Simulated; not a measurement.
# Si₂GeH (quartet): one geometry, many settings at a displaced geometry (v2), part 2 of 2

Gaussian basis; the settings change from run to run. Earlier steps stand in the parts before.

### 7 BCCD(T)/STO-3G

The input, in.yaml:

```yaml
crystal:
  periodic: [false, false, false]
  atoms:
    - {symbol: Ge, position_ang: [0.064589, -0.224460, 2.576720]}
    - {symbol: Si, position_ang: [-0.100314, -0.437299, 0.256115]}
    - {symbol: Si, position_ang: [-0.023656, -0.249727, -1.985556]}
    - {symbol: H, position_ang: [0.059381, 0.911486, -0.847279]}
basis:
  gaussian: {orbitals: STO-3G, point_charges: [{charge: 0.50, position_ang: [4.389, -0.456, -0.112]}]}
magnetization: {spin_polarized: true, initial_magnetization: 3}
hamiltonian: {xc: {name: PBE}}
correlation: {method: bccd_t, electrons: valence, diis_vectors: 1}
output: {forces: true}
```

Started as:

```
> dft run in.yaml --threads 1 --pin off --events-out ev --progress --plain --max-ram 2393MiB
```

What it wrote, cut to the lines that bear on the results:

```text
Functional definition: PBE
  name "PBE"
  cite "Perdew, Burke & Ernzerhof, Phys. Rev. Lett. 77, 3865 (1996) doi:10.1103/PhysRevLett.77.3865"
  parent pbe
[...]
377 factors; integrals over basis functions are off by at most 1.6e-5 eV
[...]
mean field -71428.94415049 eV, -2624.9652812534 hartree, gradient 2.1e-6 eV, S^2 3.753799; 11 other end points of the search recorded, 0 dependent functions left out
19 core orbitals not correlated: weight in the atoms' cores, before any rotation towards them, 0.999 or more for the frozen orbitals, at most 0.000 for the correlated occupied ones
reference -71379.77277499 eV, -2623.1582665331 hartree; 13, 10 occupied and 5, 8 virtual orbitals, 377 factors
second order -4.23427364 eV of doubles, -2.26032205 eV of singles
cycle   1  -5.03290254 eV  change    -1.4e0 eV  update   1.3e-1
[...]
cycle 224  -6.34057989 eV  change    2.6e-9 eV  update   4.2e-8
perturbative correction -0.19026935 eV, -0.0069922696 hartree
WARN: these amplitudes may be one of several solutions (largest doubles amplitude 0.09, level shift 10.88 eV)
[...]
Total energy: -71386.30362423 eV, -2623.3982708158 hartree
Atom 0 at     0.064589    -0.224460     2.576720 Å, force     0.005892     0.007821    -1.095610 eV/Å
Atom 1 at    -0.100314    -0.437299     0.256115 Å, force    -0.104944    -0.376257     0.257271 eV/Å
Atom 2 at    -0.023656    -0.249727    -1.985556 Å, force    -0.015666    -0.323401     0.771730 eV/Å
Atom 3 at     0.059381     0.911486    -0.847279 Å, force     0.072170     0.690017     0.051741 eV/Å
Dipole moment:    -0.115333    -0.065941    -0.385384 e Å
```

Run time: 46 s. Hardware: 1 thread of Intel Xeon at 2.50GHz, shared host.

From the report: ⟨S²⟩ of the determinant 3.754 (pure quartet: 3.75); correlation -6.5308 eV; largest double amplitude 0.09. The report flags that the cluster equations may have other roots.

### 8 BCCD on UHF/STO-3G

The input, in.yaml:

```yaml
crystal:
  periodic: [false, false, false]
  atoms:
    - {symbol: Ge, position_ang: [0.064589, -0.224460, 2.576720]}
    - {symbol: Si, position_ang: [-0.100314, -0.437299, 0.256115]}
    - {symbol: Si, position_ang: [-0.023656, -0.249727, -1.985556]}
    - {symbol: H, position_ang: [0.059381, 0.911486, -0.847279]}
basis:
  gaussian: {orbitals: STO-3G}
magnetization: {spin_polarized: true, initial_magnetization: 3}
correlation: {method: bccd, electrons: outside_noble_gas}
scf: {lower_state_search: light}
```

Same command.

What it wrote, cut to the lines that bear on the results:

```text
Functional definition: HF
  name "HF"
  cite "Fock, Z. Phys. 61, 126 (1930) doi:10.1007/BF01340294"
  parent pbe
[...]
377 factors; integrals over basis functions are off by at most 1.6e-5 eV
[...]
mean field -71383.31289142 eV, -2623.2883634125 hartree, gradient 1.6e-6 eV, S^2 4.486499; 20 other end points of the search recorded, 0 dependent functions left out
determinant -71383.31289142 eV, -2623.2883634125 hartree, with singles and doubles -71386.25249928 eV, -2623.3963920088 hartree
determinant -71383.23665923 eV, -2623.2855619312 hartree, with singles and doubles -71386.39467240 eV, -2623.4016167745 hartree
determinant -71382.95481838 eV, -2623.2752044709 hartree, with singles and doubles -71386.29302299 eV, -2623.3978812275 hartree
determinant -71382.59288885 eV, -2623.2619038061 hartree, with singles and doubles -71386.02137636 eV, -2623.3878983981 hartree
[...]
determinant -71383.23665923 eV, -2623.2855619312 hartree, with singles and doubles -71386.39591916 eV, -2623.4016625920 hartree
determinant -71382.95481838 eV, -2623.2752044709 hartree, with singles and doubles -71386.29753359 eV, -2623.3980469891 hartree
determinant -71382.59288885 eV, -2623.2619038061 hartree, with singles and doubles -71386.20521447 eV, -2623.3946543238 hartree
[...]
24 core orbitals not correlated, not the lowest: weight in the atoms' cores, before any rotation towards them, 0.586 or more for the frozen orbitals, at most 0.446 for the correlated occupied ones
reference -71383.23665923 eV, -2623.2855619312 hartree; 8, 5 occupied and 5, 8 virtual orbitals, 377 factors
second order -2.30587313 eV of doubles, -0.00000000 eV of singles
cycle   1  -3.14382596 eV  change    1.5e-2 eV  update   2.9e-2
[...]
cycle  17  -3.13563049 eV  change   -5.3e-6 eV  update   1.6e-5
WARN: the results are in doubt because among natural orbitals the method converges to other amplitudes
Total energy: -71386.37228972 eV, -2623.4007942263 hartree
In doubt: among natural orbitals the method converges to other amplitudes
```

Run time: 26 s. Hardware: 1 thread of Intel Xeon at 2.50GHz, shared host.

From the report: ⟨S²⟩ of the determinant 3.766 (pure quartet: 3.75); correlation -3.1356 eV; largest double amplitude 0.09. Mind the lines of doubt at the end of the log.

### 9 BCCD on ROHF/cc-pVDZ

Edit in.yaml of step 8 so:

```diff
@@ -8,5 +8,4 @@
 basis:
-  gaussian: {orbitals: STO-3G}
-magnetization: {spin_polarized: true, initial_magnetization: 3}
+  gaussian: {orbitals: cc-pVDZ}
+magnetization: {spin_polarized: false, initial_magnetization: 3}
 correlation: {method: bccd, electrons: outside_noble_gas}
-scf: {lower_state_search: light}
```

Same command.

What it wrote, cut to the lines that bear on the results:

```text
Functional definition: HF
  name "HF"
  cite "Fock, Z. Phys. 61, 126 (1930) doi:10.1007/BF01340294"
  parent pbe
[...]
743 factors; integrals over basis functions are off by at most 1.3e-3 eV
[...]
mean field -72209.47798821 eV, -2653.6493707245 hartree, gradient 1.9e-6 eV, S^2 3.750000; 10 other end points of the search recorded, 0 dependent functions left out
[...]
determinant -72209.47798821 eV, -2653.6493707245 hartree, with singles and doubles -72216.69191293 eV, -2653.9144775683 hartree
determinant -72208.44730404 eV, -2653.6114937801 hartree, with singles and doubles -72216.24771360 eV, -2653.8981535441 hartree
determinant -72207.35803616 eV, -2653.5714639236 hartree, with singles and doubles -72214.41975682 eV, -2653.8309773714 hartree
determinant -72207.32752271 eV, -2653.5703425753 hartree, with singles and doubles -72214.58656297 eV, -2653.8371073845 hartree
determinant -72206.43077120 eV, -2653.5373875651 hartree, with singles and doubles -72214.16591248 eV, -2653.8216487638 hartree
determinant -72209.47798821 eV, -2653.6493707245 hartree, with singles and doubles -72216.69238708 eV, -2653.9144949929 hartree
determinant -72208.44730404 eV, -2653.6114937801 hartree, with singles and doubles -72216.25117502 eV, -2653.8982807487 hartree
24 core orbitals not correlated: weight in the atoms' cores, before any rotation towards them, 1.000 or more for the frozen orbitals, at most 0.000 for the correlated occupied ones
reference -72209.47798821 eV, -2653.6493707245 hartree; 8, 5 occupied and 36, 39 virtual orbitals, 743 factors
second order -5.99063225 eV of doubles, -0.09950161 eV of singles
cycle   1  -7.20206937 eV  change    1.2e-2 eV  update   1.2e-2
[...]
cycle  14  -7.19970599 eV  change   -6.2e-7 eV  update   1.5e-5
Total energy: -72216.67769419 eV, -2653.9139550394 hartree
```

It took 68 s on 1 thread of Intel Xeon at 2.50GHz, shared host.

From the report: correlation -7.1997 eV; largest double amplitude 0.07.

### 10 CCSD on ROHF/STO-3G

Edit in.yaml of step 9 so:

```diff
@@ -8,4 +8,5 @@
 basis:
-  gaussian: {orbitals: cc-pVDZ}
+  gaussian: {orbitals: STO-3G, fitting: {mean_field: def2-universal-jkfit}}
 magnetization: {spin_polarized: false, initial_magnetization: 3}
-correlation: {method: bccd, electrons: outside_noble_gas}
+correlation: {method: ccsd, electrons: outside_noble_gas}
+output: {forces: true}
```

Launched as before.

What it wrote, cut to the lines that bear on the results:

```text
Functional definition: HF
  name "HF"
  cite "Fock, Z. Phys. 61, 126 (1930) doi:10.1007/BF01340294"
  parent pbe
[...]
540 factors; integrals over basis functions are off by at most 1.6e-2 eV
[...]
mean field -71383.20689969 eV, -2623.2844682882 hartree, gradient 2.6e-6 eV, S^2 3.750000; 17 other end points of the search recorded, 0 dependent functions left out
[...]
determinant -71383.20689969 eV, -2623.2844682882 hartree, with singles and doubles -71386.41911964 eV, -2623.4025151941 hartree
determinant -71381.83731203 eV, -2623.2341368700 hartree, with singles and doubles -71384.41636019 eV, -2623.3289151416 hartree
determinant -71381.45647120 eV, -2623.2201412276 hartree, with singles and doubles -71386.21108675 eV, -2623.3948701263 hartree
determinant -71381.39237749 eV, -2623.2177858271 hartree, with singles and doubles -71386.26831982 eV, -2623.3969734028 hartree
[...]
reference -71383.20689969 eV, -2623.2844682882 hartree; 8, 5 occupied and 5, 8 virtual orbitals, 540 factors
second order -2.33762554 eV of doubles, -0.02487072 eV of singles
cycle   1  -3.21355400 eV  change    3.2e-6 eV  update   5.0e-6
[...]
cycle   6  -3.21354959 eV  change    2.5e-7 eV  update   3.6e-7
WARN: the results are in doubt because among natural orbitals the method converges to other amplitudes
[...]
Total energy: -71386.42044928 eV, -2623.4025640574 hartree
Atom 0 at     0.064589    -0.224460     2.576720 Å, force    -0.041504     0.011315    -1.069581 eV/Å
Atom 1 at    -0.100314    -0.437299     0.256115 Å, force     0.009950    -0.294909     0.079327 eV/Å
Atom 2 at    -0.023656    -0.249727    -1.985556 Å, force    -0.036643    -0.350712     0.857242 eV/Å
Atom 3 at     0.059381     0.911486    -0.847279 Å, force     0.068197     0.634305     0.133012 eV/Å
Dipole moment:    -0.048390    -0.073848    -0.412285 e Å
In doubt: among natural orbitals the method converges to other amplitudes
```

Wall time 37 s (1 thread of Intel Xeon at 2.50GHz, shared host).

From the report: correlation -3.2135 eV; T1 0.051; largest double amplitude 0.10. The program marks this result as in doubt; its last lines say why.

### 11 The runs in one table

 † marks a result that the program doubts.

```csv
level,correlated,functions,energy (eV),time
MP2 on UHF/STO-3G,outside noble gas,37,-71385.1609,9 s
MP2 on UHF/cc-pVDZ,outside noble gas,68,-72215.5108,29 s
CCSD(T) on ROHF/cc-pVDZ,outside noble gas,68,-72217.0657,13 s
"MRCISD+Q(3,6)/STO-3G (excited root 1 of an average, relativity set)",outside noble gas,37,-71867.2392,12 s
CCSD on UHF/cc-pVDZ,outside noble gas,68,-72216.7026,1.7 min
"BCCD(T)/STO-3G (beside a point charge, on PBE orbitals) †",valence,37,-71386.3036,46 s
BCCD on UHF/STO-3G †,outside noble gas,37,-71386.3723,26 s
BCCD on ROHF/cc-pVDZ,outside noble gas,68,-72216.6777,68 s
CCSD on ROHF/STO-3G †,outside noble gas,37,-71386.4204,37 s
```

### 12 Outcome

The summary covers parts 1 to 2.

| quantity | value |
| --- | --- |
| runs | 9 |
| quickest | MP2 on UHF/STO-3G, 9 s |
| slowest | CCSD on UHF/cc-pVDZ, 1.7 min |

In words: Total energies in different bases, with other cores or another treatment of relativity can't be set against each other. CCSD on UHF/cc-pVDZ took 12 times as long as MP2 on UHF/STO-3G; the jobs differ in more than the method.
